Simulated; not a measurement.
# SrAlGeH: ab initio molecular dynamics

Aim: for SrAlGeH, follow short trajectories in a supercell.

Program: an electronic-structure code. Level of theory: DFT PBE, scalar-relativistic, plane waves, PAW. These are calculated values, not measurements.

## Step 1: The starting structure

Symmetry: P3m1, No. 156, trigonal system. Conventional cell: a = 4.266 Å, b = 4.266 Å, c = 4.967 Å, α = 90.00°, β = 90.00°, γ = 120.00°. Sr (site symmetry 3m) is surrounded by 3 H at 2.51 Å. Al (site symmetry 3m) is surrounded by 1 H at 1.75 Å. Around Ge (site symmetry 3m) lie 3 Al at 2.52 Å. Around H (site symmetry 3m) lie 1 Al at 1.75 Å and 3 Sr at 2.51 Å.

Structure file:

```
Sr Al Ge H
1.0
     4.26579    0.00000    0.00000
    -2.13290    3.69428    0.00000
     0.00000    0.00000    4.96727
Sr Al Ge H
1 1 1 1
Direct
  0.33333 0.66667 0.00460
  0.00000 0.00000 0.45805
  0.66667 0.33333 0.56130
  0.00000 0.00000 0.10525
```

Source of the structure: the Materials Project (structure only).

## Step 2: A first look at the start

File input.yaml:

```yaml
crystal:
  lattice:
    - [4.2657904268, 0.0, 0.0]
    - [-2.1328952134, 3.6942828768, 0.0]
    - [0.0, 0.0, 4.967268]
  atoms:
    - { symbol: Sr, position: [0.33333333, 0.66666667, 0.004601] }
    - { symbol: Al, position: [0.0, 0.0, 0.458049] }
    - { symbol: Ge, position: [0.66666667, 0.33333333, 0.561296] }
    - { symbol: H, position: [0.0, 0.0, 0.105252] }
basis:
  ecutwfc: 420
kpoints:
  mp_grid: { grid: [6, 6, 4] }
hamiltonian:
  xc: pbe
scf:
  occupations: { method: gaussian, width: 0.1 }
output:
  forces: true
  stress: true
  eigenvalues: true
```

Started as:

```sh
$ dft run input.yaml --threads 4 --pin off --max-ram 5120MiB --backend cpu --events-out ev --progress --plain --runs-dir out
```

Log, shortened:

```text
Warning: RAYON_NUM_THREADS=4 ignored (pool sized by the plan → 4); use --threads N
[...]
Pseudopotentials: kind: paw
Pseudopotential: Sr, paw, valence charge 10, recommended cutoff 420 eV (normal), Sr.paw
Pseudopotential: Al, paw, valence charge 3, recommended cutoff 420 eV (normal), Al.paw
Pseudopotential: Ge, paw, valence charge 14, recommended cutoff 420 eV (normal), Ge.paw
Pseudopotential: H, paw, valence charge 1, recommended cutoff 420 eV (normal), H.paw
Functional definition: PBE
[...]
Crystal: 4 atoms, lattice volume = 78.279 Å³
Basis set: ecut = 420 eV, 1499 PW (Γ), exchange–correlation on 60×60×72 points (8 copies of the dense FFT grid, shifted against one another)
Bands: 18, of which v1, the nominal top of the filled ones, is band 14 counted from 1 (13 counted from 0)
Symmetry: 6 space group operations
Space group: P3m1 (ITA 156), of the structure as read, at distance tolerance 4.3e-5 Å
k-points: 24 of 144 (time reversal used)
[...]
SCF iter   1: F=—  HF=-8394.598503 eV  |F-HF|=—  |Δ(HF+E_count)|=         —  Δρ=2.40e-3  dr2=5.20e-3  ethr=1.77e-3  ⟨swp⟩=7.0  Hψ=2598  notcnv=0
[...]
SCF iter   7: F=-8394.598291 eV  HF=-8394.598291 eV  |F-HF|=1.07e-8  |Δ(HF+E_count)|=   6.30e-8  Δρ=3.98e-6  dr2=1.65e-8  ethr=3.57e-10  ⟨swp⟩=6.8  Hψ=2257  notcnv=0
[...]
SCF converged after 7 iterations
Free energy (F): -8394.598291 eV
[...]
E sigma→0 (E₀):  -8394.598291 eV
Fermi energy:    7.848881 eV
[...]
--- Forces (eV/Å), atoms counted from 1 ---
  atom   1  Sr     0.00000000     0.00000000    -0.04466697
  atom   2  Al     0.00000000     0.00000000     0.00877967
  atom   3  Ge    -0.00000000    -0.00000000     0.01479221
  atom   4  H     -0.00000000    -0.00000000     0.02107730
[...]
--- Stress (GPa, compression-positive) ---
        0.188878      -0.000000      -0.000000
        0.000000       0.188878      -0.000000
       -0.000000      -0.000000       0.027439
  P = ⅓ Tr σ = 0.1351 GPa (1.351 kbar)
--- Band table (eV; the first three rows and the last of 24) ---
  k-point 0: bands = ["-27.6526", "-15.9963", "-15.9963", "-15.9545", "-15.9545", "-15.9511", "-9.7611", "-9.6013", "-9.6013", "-2.2722", "2.8764", "6.1311", "6.9608", "6.9608", "8.8566", "10.6919", "10.6919", "11.9696"]
[...]
```

It took 0.97 s on 4 threads of an Arm CPU, shared host; peak memory 0.45 GiB.

The cell is taken as given, not relaxed at this level.

## Step 3: Reference: the perfect supercell

File input.yaml:

```yaml
crystal:
  lattice:
    - [4.2657904268, 0.0, -4.967268]
    - [4.2657904268, 0.0, 4.967268]
    - [0.0, -7.3885657536, 0.0]
  atoms:
    - { symbol: Sr, position: [0.2476995, 0.2523005, 0.1666666667] }
    - { symbol: Sr, position: [0.9976995, 0.0023005, 0.6666666667] }
    - { symbol: Sr, position: [0.7476995, 0.7523005, 0.1666666667] }
    - { symbol: Sr, position: [0.4976995, 0.5023005, 0.6666666667] }
    - { symbol: Al, position: [0.0209755, 0.4790245, 0.5] }
    - { symbol: Al, position: [0.7709755, 0.2290245, 0.0] }
    - { symbol: Al, position: [0.5209755, 0.9790245, 0.5] }
    - { symbol: Al, position: [0.2709755, 0.7290245, 0.0] }
    - { symbol: Ge, position: [0.219352, 0.780648, 0.3333333333] }
    - { symbol: Ge, position: [0.969352, 0.530648, 0.8333333333] }
    - { symbol: Ge, position: [0.719352, 0.280648, 0.3333333333] }
    - { symbol: Ge, position: [0.469352, 0.030648, 0.8333333333] }
    - { symbol: H, position: [0.197374, 0.302626, 0.5] }
    - { symbol: H, position: [0.947374, 0.052626, 0.0] }
    - { symbol: H, position: [0.697374, 0.802626, 0.5] }
    - { symbol: H, position: [0.447374, 0.552626, 0.0] }
  symmetry: { detect: false }
basis:
  ecutwfc: 420
kpoints:
  mp_grid: { grid: [2, 2, 2], shift: [0.5, 0.5, 0.5] }
hamiltonian:
  xc: pbe
scf:
  occupations: { method: gaussian, width: 0.1 }
output:
  forces: true
  stress: true
  eigenvalues: true
```

Started as:

```sh
$ dft run input.yaml --threads 4 --pin off --max-ram 5120MiB --backend cpu --events-out ev --progress --plain --runs-dir out
```

Log, shortened:

```text
Warning: RAYON_NUM_THREADS=4 ignored (pool sized by the plan → 4); use --threads N
[...]
[... 6 set-up lines as earlier in the session ...]
[...]
Crystal: 16 atoms, lattice volume = 313.117 Å³
Basis set: ecut = 420 eV, 6099 PW (Γ), exchange–correlation on 90×90×100 points (8 copies of the dense FFT grid, shifted against one another)
Bands: 72, of which v1, the nominal top of the filled ones, is band 56 counted from 1 (55 counted from 0)
Symmetry: 1 space group operations
k-points: 4 of 8 (time reversal used)
[...]
SCF iter   7: F=-33578.407791 eV  HF=-33578.407791 eV  |F-HF|=6.48e-10  |Δ(HF+E_count)|=   1.85e-7  Δρ=1.63e-6  dr2=1.37e-8  ethr=8.93e-11  ⟨swp⟩=10.2  Hψ=1241  notcnv=0
[...]
SCF converged after 7 iterations
Free energy (F): -33578.407791 eV
[...]
E sigma→0 (E₀):  -33578.407791 eV
Fermi energy:    7.695187 eV
[...]
--- Forces (eV/Å), atoms counted from 1 ---
  atom   1  Sr     0.00000091     0.08718583    -0.09636536
  atom   2  Sr    -0.00000012     0.08715077    -0.09635926
  atom   3  Sr    -0.00000063     0.08718583    -0.09636727
  atom   4  Sr     0.00000040     0.08714938    -0.09637103
  atom   5  Al    -0.00000036     0.04619258     0.01720684
  atom   6  Al     0.00000001     0.04616631     0.01721266
  atom   7  Al     0.00000025     0.04619173     0.01720660
  atom   8  Al     0.00000004     0.04616231     0.01721164
[...]
--- Stress (GPa, compression-positive) ---
        0.512173      -0.000000      -0.000000
       -0.000000      -0.156168      -0.009832
       -0.000000      -0.009835       0.158916
  P = ⅓ Tr σ = 0.1716 GPa (1.716 kbar)
--- Band table (eV) ---
[...]
```

Wall time 2.4 s (4 threads of an Arm CPU, shared host); peak memory 0.76 GiB.

## Step 4: Dynamics at 2600 K

45 steps of 0.5 fs with a Langevin thermostat and barostat, velocities drawn for 2600 K, at 1.10 times the reference volume, target pressure 0 GPa.

input.yaml, as its differences from that of step 3:

```diff
@@ -2,5 +2,5 @@
   lattice:
-    - [4.2657904268, 0.0, -4.967268]
-    - [4.2657904268, 0.0, 4.967268]
-    - [0.0, -7.3885657536, 0.0]
+    - [4.4034906343, 0.0, -5.1276119845]
+    - [4.4034906343, 0.0, 5.1276119845]
+    - [0.0, -7.6270695092, 0.0]
   atoms:
@@ -22,3 +22,2 @@
     - { symbol: H, position: [0.447374, 0.552626, 0.0] }
-  symmetry: { detect: false }
 basis:
@@ -30,3 +29,5 @@
 scf:
-  occupations: { method: gaussian, width: 0.1 }
+  occupations: { method: fermi_dirac, width: 0.2241 }
+  lower_state_search: "off"
+  convergence: { dr2_threshold: 1.0e-07 }
 output:
@@ -34,2 +35,10 @@
   stress: true
-  eigenvalues: true
+md:
+  timestep: 0.5
+  n_steps: 45
+  ensemble: npt_langevin
+  temperature: 2600.0
+  initial_velocities: maxwell_boltzmann
+  seed: 25601
+  friction: 0.02
+  pressure: 0.0
```

Started as:

```sh
$ dft run input.yaml --threads 4 --pin off --max-ram 5120MiB --backend cpu --events-out ev --progress --plain --runs-dir out
```

Log, shortened:

```text
Warning: md: disabling space-group detection — thermal motion breaks the input geometry's symmetry, so no spatial operation reduces the k-mesh or symmetrises the density; time reversal is kept, so that k and −k are solved as one point where they differ and the mesh holds both, and exact [...]
Warning: md.ensemble: scf.convergence.dr2_threshold = 1e-7 eV (the SCF's general default) is looser than the 8e-8 eV advised for a trajectory that moves its cell on the stress, at its friction, temperature and timestep (5e-9 eV for each atom of the cell: 16). What an SCF threshold leaves [...]
Warning: RAYON_NUM_THREADS=4 ignored (pool sized by the plan → 4); use --threads N
band count auto-derived: 76 (N_el = 112.0; filled up to band 56; 72 by the electrons, moments and atoms)
[...]
[... 6 set-up lines as earlier in the session ...]
[...]
Crystal: 16 atoms, lattice volume = 344.429 Å³
Basis set: ecut = 420 eV (smoothed over ±3.0 %; plane waves to 437.0 eV, density to 1747.9 eV), 7163 PW (Γ), exchange–correlation on 96×96×108 points (8 copies of the dense FFT grid, shifted against one another)
Bands: 76, of which v1, the nominal top of the filled ones, is band 56 counted from 1 (55 counted from 0)
[... 1 set-up line as earlier in the session ...]
k-points: 4 of 8 (time reversal used)
[...]
SCF iter   1: F=—  HF=-33578.032317 eV  |F-HF|=—  |Δ(HF+E_count)|=         —  Δρ=2.55e-3  dr2=3.39e-2  ethr=1.77e-3  ⟨swp⟩=11.2  Hψ=1604  notcnv=0
[...]
md step     0: t =     0.00 fs  T =  2437.5 K  F+E_penalty+E_count = -33578.02819853 eV  E_kin = 5.041140 eV  conserved = -33574.29593757 eV  P_inst = -2.5109 GPa  V = 344.4292 Å³  selection 1  (7 SCF iters)
[...]
md step     6: t =     3.00 fs  T =  2452.1 K  F+E_penalty+E_count = -33577.79959426 eV  E_kin = 5.071284 eV  conserved = -33574.29639641 eV  P_inst = -1.9691 GPa  V = 344.4436 Å³  selection 1  (5 SCF iters)
md step     7: t =     3.50 fs  T =  2223.1 K  F+E_penalty+E_count = -33577.70606678 eV  E_kin = 4.597742 eV  conserved = -33574.29580936 eV  P_inst = -2.0029 GPa  V = 344.4100 Å³  selection 1  (4 SCF iters)
```

## Step 5: The log goes on: dynamics (npt_langevin) at 2600 K, volume x 1.1

Output, continued, shortened:

```text
md step     8: t =     4.00 fs  T =  2017.4 K  F+E_penalty+E_count = -33577.60899349 eV  E_kin = 4.172292 eV  conserved = -33574.29555765 eV  P_inst = -2.0290 GPa  V = 344.3564 Å³  selection 1  (4 SCF iters)
[...]
md step    17: t =     8.50 fs  T =  2418.5 K  F+E_penalty+E_count = -33577.10112578 eV  E_kin = 5.001776 eV  conserved = -33574.29586309 eV  P_inst = -1.3560 GPa  V = 343.8625 Å³  selection 1  (4 SCF iters)
[...]
md step    26: t =    13.00 fs  T =  2479.8 K  F+E_penalty+E_count = -33576.43565536 eV  E_kin = 5.128529 eV  conserved = -33574.29506964 eV  P_inst = -1.0546 GPa  V = 344.7381 Å³  selection 1  (4 SCF iters)
[...]
md step    35: t =    17.50 fs  T =  2251.6 K  F+E_penalty+E_count = -33576.21192614 eV  E_kin = 4.656582 eV  conserved = -33574.29634430 eV  P_inst = -0.7348 GPa  V = 344.3568 Å³  selection 1  (5 SCF iters)
[...]
  atom   4  Sr    -0.12929075    -0.26747683     0.37133053
  atom   5  Al     2.53915121    -1.86371121     0.15523806
  atom   6  Al    -0.37972911    -0.37682859     0.39484353
  atom   7  Al    -1.22366933    -0.54479863    -0.61861148
  atom   8  Al    -0.10132250     0.16609711     1.20242943
[...]
--- Stress (GPa, compression-positive) ---
       -1.431004      -1.110816      -0.746893
       -1.110816      -2.637690       0.104808
       -0.746892       0.104808      -1.833981
  P = ⅓ Tr σ = -1.9676 GPa (-19.676 kbar)
--- MD trajectory: 45 steps, t = 0.0 → 22.5 fs ---
  final state: T = 2274.9 K   F+E_penalty+E_count = -33575.94019910 eV   E_kin = 4.704826 eV
  conserved energy: peak-to-peak 2.347e-3 eV (1.467e-4 eV/atom) over 22.5 fs
  cell: V = 343.9614 Å³ at the end; means of 46 rows, the approach among them: V = 344.3052 Å³, P_inst = -1.2952 GPa
  mean static stress (GPa): xx -2.5255  yy -3.8406  zz -1.9775  yz 0.3590  xz -0.5681  xy -0.4441
  the result is of one more SCF, on plane waves selected at the last cell: its energy does not rank with the rows'
```

Wall time 94 s (4 threads of an Arm CPU, shared host); peak memory 0.92 GiB.

## Step 6: The trajectory in numbers

One row in 2; energies are changes from the first frame, and the pressure holds the kinetic part:

| time (fs) | T (K) | potential (meV/atom) | pressure (GPa) |
| --- | --- | --- | --- |
| 0.0 | 2438 | 0.0 | -2.5 |
| 1.0 | 2383 | 0.5 | -2.4 |
| 2.0 | 2467 | 5.0 | -2.2 |
| 3.0 | 2452 | 14.3 | -2.0 |
| 4.0 | 2017 | 26.2 | -2.0 |
| 5.0 | 1898 | 38.1 | -1.9 |
| 6.0 | 1859 | 47.7 | -1.8 |
| 7.0 | 2100 | 53.4 | -1.6 |
| 8.0 | 2254 | 56.3 | -1.5 |
| 9.0 | 2602 | 60.4 | -1.2 |
| 10.0 | 2673 | 67.4 | -1.2 |
| 11.0 | 2390 | 78.3 | -1.3 |
| 12.0 | 2483 | 89.5 | -1.2 |
| 13.0 | 2480 | 99.5 | -1.1 |
| 14.0 | 2528 | 105.8 | -0.9 |
| 15.0 | 2544 | 109.9 | -0.8 |
| 16.0 | 2474 | 111.9 | -0.7 |
| 17.0 | 2323 | 112.6 | -0.7 |
| 18.0 | 2072 | 114.7 | -0.8 |
| 19.0 | 2196 | 118.1 | -0.7 |
| 20.0 | 2223 | 122.5 | -0.6 |
| 21.0 | 2177 | 126.6 | -0.6 |
| 22.0 | 2184 | 129.2 | -0.6 |

Positions and forces at chosen times:

```xyz
16
Lattice="4.404 0.000 -5.128 4.404 0.000 5.128 0.000 -7.628 0.000" Properties=species:S:1:pos:R:3:forces:R:3 pbc="T T T" time_fs=15.0 T_K=2544
Sr    2.161   -1.242    0.091    0.081    0.638   -0.670
Sr    4.344   -5.150   -5.050    0.103    0.675   -0.475
Sr    6.499   -1.318    0.074    0.405    0.197   -0.340
Sr    4.477   -4.926   -0.071   -1.177   -0.898   -0.025
Al    2.062   -3.662    2.174    1.615   -1.060   -0.036
Al    4.478    0.062   -2.733   -0.553    0.062    0.286
Al    6.676   -3.656    2.381   -1.000   -0.903   -0.439
Al    4.430    0.025    2.265   -0.171    0.020    0.857
Ge    4.362   -2.675    2.857   -0.195    0.931    0.239
Ge    6.584   -6.210   -2.154    0.293   -0.362   -0.732
Ge    4.462   -2.579   -2.387   -1.064    1.328    0.234
Ge    2.202   -6.257   -2.339   -0.159   -0.041    0.494
H     2.190   -3.511    0.380   -0.098   -0.651    0.362
H     3.824    0.430   -4.281    0.536   -0.871   -0.224
H     6.048   -3.729    0.461    1.773    0.765    0.757
H     4.525   -0.076    0.576   -0.389    0.171   -0.287
16
Lattice="4.402 0.000 -5.125 4.402 0.000 5.125 0.000 -7.624 0.000" Properties=species:S:1:pos:R:3:forces:R:3 pbc="T T T" time_fs=22.5 T_K=2275
Sr    2.120   -1.195    0.114   -0.013    0.226   -0.837
Sr    4.323   -5.190   -5.036    0.058    0.381   -0.426
Sr    6.438   -1.341    0.100    0.353    1.146   -0.661
Sr    4.498   -4.842   -0.082   -0.129   -0.268    0.371
Al    1.986   -3.582    2.102    2.539   -1.864    0.155
Al    4.446    0.122   -2.714   -0.380   -0.377    0.395
Al    6.727   -3.667    2.411   -1.224   -0.545   -0.619
Al    4.395    0.026    2.212   -0.101    0.166    1.202
Ge    4.340   -2.726    2.856   -0.033    0.981    0.093
Ge    6.544   -6.110   -2.106    0.327   -0.698   -1.003
Ge    4.456   -2.574   -2.431   -1.203    1.893    0.774
Ge    2.241   -6.224   -2.371   -0.566   -0.166    0.435
H     2.342   -3.870    0.380   -0.538    0.334    0.188
H     3.740    0.041   -4.278    0.993    0.171   -0.397
H     6.519   -3.359    0.545    0.225   -1.596    0.610
H     4.428   -0.112    0.534   -0.309    0.216   -0.280
```

Pair distribution functions g(r) over the second half, up to half the cell's height:

| r (Å) | Al-H | H-Sr | Al-Ge | Ge-H |
| --- | --- | --- | --- | --- |
| 1.55 | 0.0 | 0.0 | 0.0 | 0.0 |
| 1.65 | 7.4 | 0.0 | 0.0 | 0.0 |
| 1.75 | 7.5 | 0.0 | 0.0 | 0.0 |
| 1.85 | 3.0 | 0.0 | 0.0 | 0.0 |
| 1.95 | 1.6 | 0.0 | 0.0 | 0.0 |
| 2.05 | 2.1 | 2.7 | 0.0 | 0.0 |
| 2.15 | 0.0 | 1.1 | 0.0 | 0.0 |
| 2.25 | 0.0 | 3.4 | 1.2 | 0.0 |
| 2.35 | 0.0 | 4.8 | 1.9 | 0.0 |
| 2.45 | 0.0 | 3.6 | 2.6 | 0.0 |
| 2.55 | 0.0 | 3.7 | 8.2 | 0.0 |
| 2.65 | 0.0 | 3.2 | 11.6 | 1.3 |
| 2.75 | 0.0 | 2.2 | 4.1 | 1.0 |
| 2.85 | 0.0 | 2.1 | 0.9 | 0.1 |
| 2.95 | 0.0 | 1.6 | 0.0 | 0.0 |
| 3.05 | 0.5 | 1.4 | 0.0 | 0.3 |
| 3.15 | 1.3 | 0.2 | 0.0 | 1.1 |
| 3.25 | 0.7 | 1.4 | 0.0 | 1.0 |

## Step 7: A check of the last frame with more k-points

File input.yaml:

```yaml
crystal:
  lattice:
    - [4.4014961445, 0.0, -5.1252895156]
    - [4.4014961445, 0.0, 5.1252895156]
    - [0.0, -7.6236149515, 0.0]
  atoms:
    - { symbol: Sr, position: [0.2297517109, 0.2519215824, 0.156692201] }
    - { symbol: Sr, position: [0.982394386, 0.9997634861, 0.6807849056] }
    - { symbol: Sr, position: [0.7215309307, 0.7411170267, 0.1759320396] }
    - { symbol: Sr, position: [0.5189421589, 0.5030354259, 0.6351089745] }
    - { symbol: Al, position: [0.0205400038, 0.4307485968, 0.4698736875] }
    - { symbol: Al, position: [0.7698278554, 0.2402095947, 0.9840618092] }
    - { symbol: Al, position: [0.528985303, 0.9993417078, 0.481052216] }
    - { symbol: Al, position: [0.283542022, 0.7150494518, 0.9966472048] }
    - { symbol: Ge, position: [0.2143958173, 0.7717108026, 0.3576074478] }
    - { symbol: Ge, position: [0.9488273731, 0.5378826979, 0.8015133976] }
    - { symbol: Ge, position: [0.7433443851, 0.2691208127, 0.337623535] }
    - { symbol: Ge, position: [0.4858746115, 0.0232941321, 0.8164734118] }
    - { symbol: H, position: [0.2289825157, 0.3030740383, 0.5076351567] }
    - { symbol: H, position: [0.8421846784, 0.007534767, 0.9946582993] }
    - { symbol: H, position: [0.6873765609, 0.7936677977, 0.4406217841] }
    - { symbol: H, position: [0.4509351724, 0.5550775145, 0.0147177521] }
basis:
  ecutwfc: 420
kpoints:
  mp_grid: { grid: [4, 4, 4] }
hamiltonian:
  xc: pbe
scf:
  occupations: { method: fermi_dirac, width: 0.2241 }
output:
  forces: true
  stress: true
  eigenvalues: true
  populations: true
```

Started as:

```sh
$ dft run input.yaml --threads 4 --pin off --max-ram 5120MiB --backend cpu --events-out ev --progress --plain --runs-dir out
```

Log, shortened:

```text
Warning: RAYON_NUM_THREADS=4 ignored (pool sized by the plan → 4); use --threads N
band count auto-derived: 76 (N_el = 112.0; filled up to band 56; 72 by the electrons, moments and atoms)
[...]
[... 6 set-up lines as earlier in the session ...]
[...]
Crystal: 16 atoms, lattice volume = 343.961 Å³
Basis set: ecut = 420 eV, 6695 PW (Γ), exchange–correlation on 96×96×108 points (8 copies of the dense FFT grid, shifted against one another)
Bands: 76, of which v1, the nominal top of the filled ones, is band 56 counted from 1 (55 counted from 0)
[...]
  atom   4  Sr    -0.12833049    -0.31941574     0.41641567
  atom   5  Al     2.54449976    -1.92033892     0.10544796
  atom   6  Al    -0.37180222    -0.40157674     0.37838501
  atom   7  Al    -1.24075993    -0.60308498    -0.63967405
  atom   8  Al    -0.10520558     0.13681567     1.21149301
[...]
--- Stress (GPa, compression-positive) ---
       -1.825258      -1.086156      -0.727066
       -1.086157      -2.415006       0.154854
       -0.727066       0.154855      -1.738299
  P = ⅓ Tr σ = -1.9929 GPa (-19.929 kbar)
--- Band table (eV; the first three rows and the last of 36) ---
[...]
--- Löwdin populations: 16 sites ---
  site symbol       q [e]
     0     Sr      8.2933
     1     Sr      8.2987
     2     Sr      8.2713
     3     Sr      8.2928
     4     Al      3.1271
     5     Al      3.1898
     6     Al      3.0924
     7     Al      3.2279
     8     Ge     14.9309
     9     Ge     14.9089
    10     Ge     14.9469
    11     Ge     14.9102
    12      H      1.3286
    13      H      1.3256
    14      H      1.4106
    15      H      1.3249
  spilling = 0.010001 (of n_electrons = 112.000000)
```

Run time: 30 s. Hardware: 4 threads of an Arm CPU, shared host; peak memory 1.2 GiB.

Per atom:

| atom | Löwdin electrons |
| --- | --- |
| Sr1 | 8.29 |
| Sr2 | 8.30 |
| Sr3 | 8.27 |
| Sr4 | 8.29 |
| Al5 | 3.13 |
| Al6 | 3.19 |
| Al7 | 3.09 |
| Al8 | 3.23 |
| Ge9 | 14.93 |
| Ge10 | 14.91 |
| Ge11 | 14.95 |
| Ge12 | 14.91 |
| H13 | 1.33 |
| H14 | 1.33 |
| H15 | 1.41 |
| H16 | 1.32 |

The Löwdin counts miss 1.12 of the 112 electrons, which the atomic orbitals do not span, so they are no charges.

Against the trajectory's mesh the free energy moves by +0.3 meV/atom and the forces by up to 0.146 eV/Å.

## Step 8: What came out

| quantity | value |
| --- | --- |
| mean temperature, second half (2600 K run) | 2345 K, spread 158 K |
| mean pressure, second half (2600 K run) | -0.8 GPa |
| mean potential energy above the perfect cell (2600 K run) | 136 meV/atom |
| mean volume, second half (2600 K run) | 21.52 Å³/atom |
| mean square move, first to last frame (2600 K run) | Al 0.05, Ge 0.05, H 0.18, Sr 0.04 Å² |

What this shows: Over the second half of the 2600 K run the temperature averages 2345 K, with a standard deviation of 158 K. The coarse mesh of the trajectory leaves force errors of up to 0.15 eV/Å. The trajectories are far too short for converged averages.
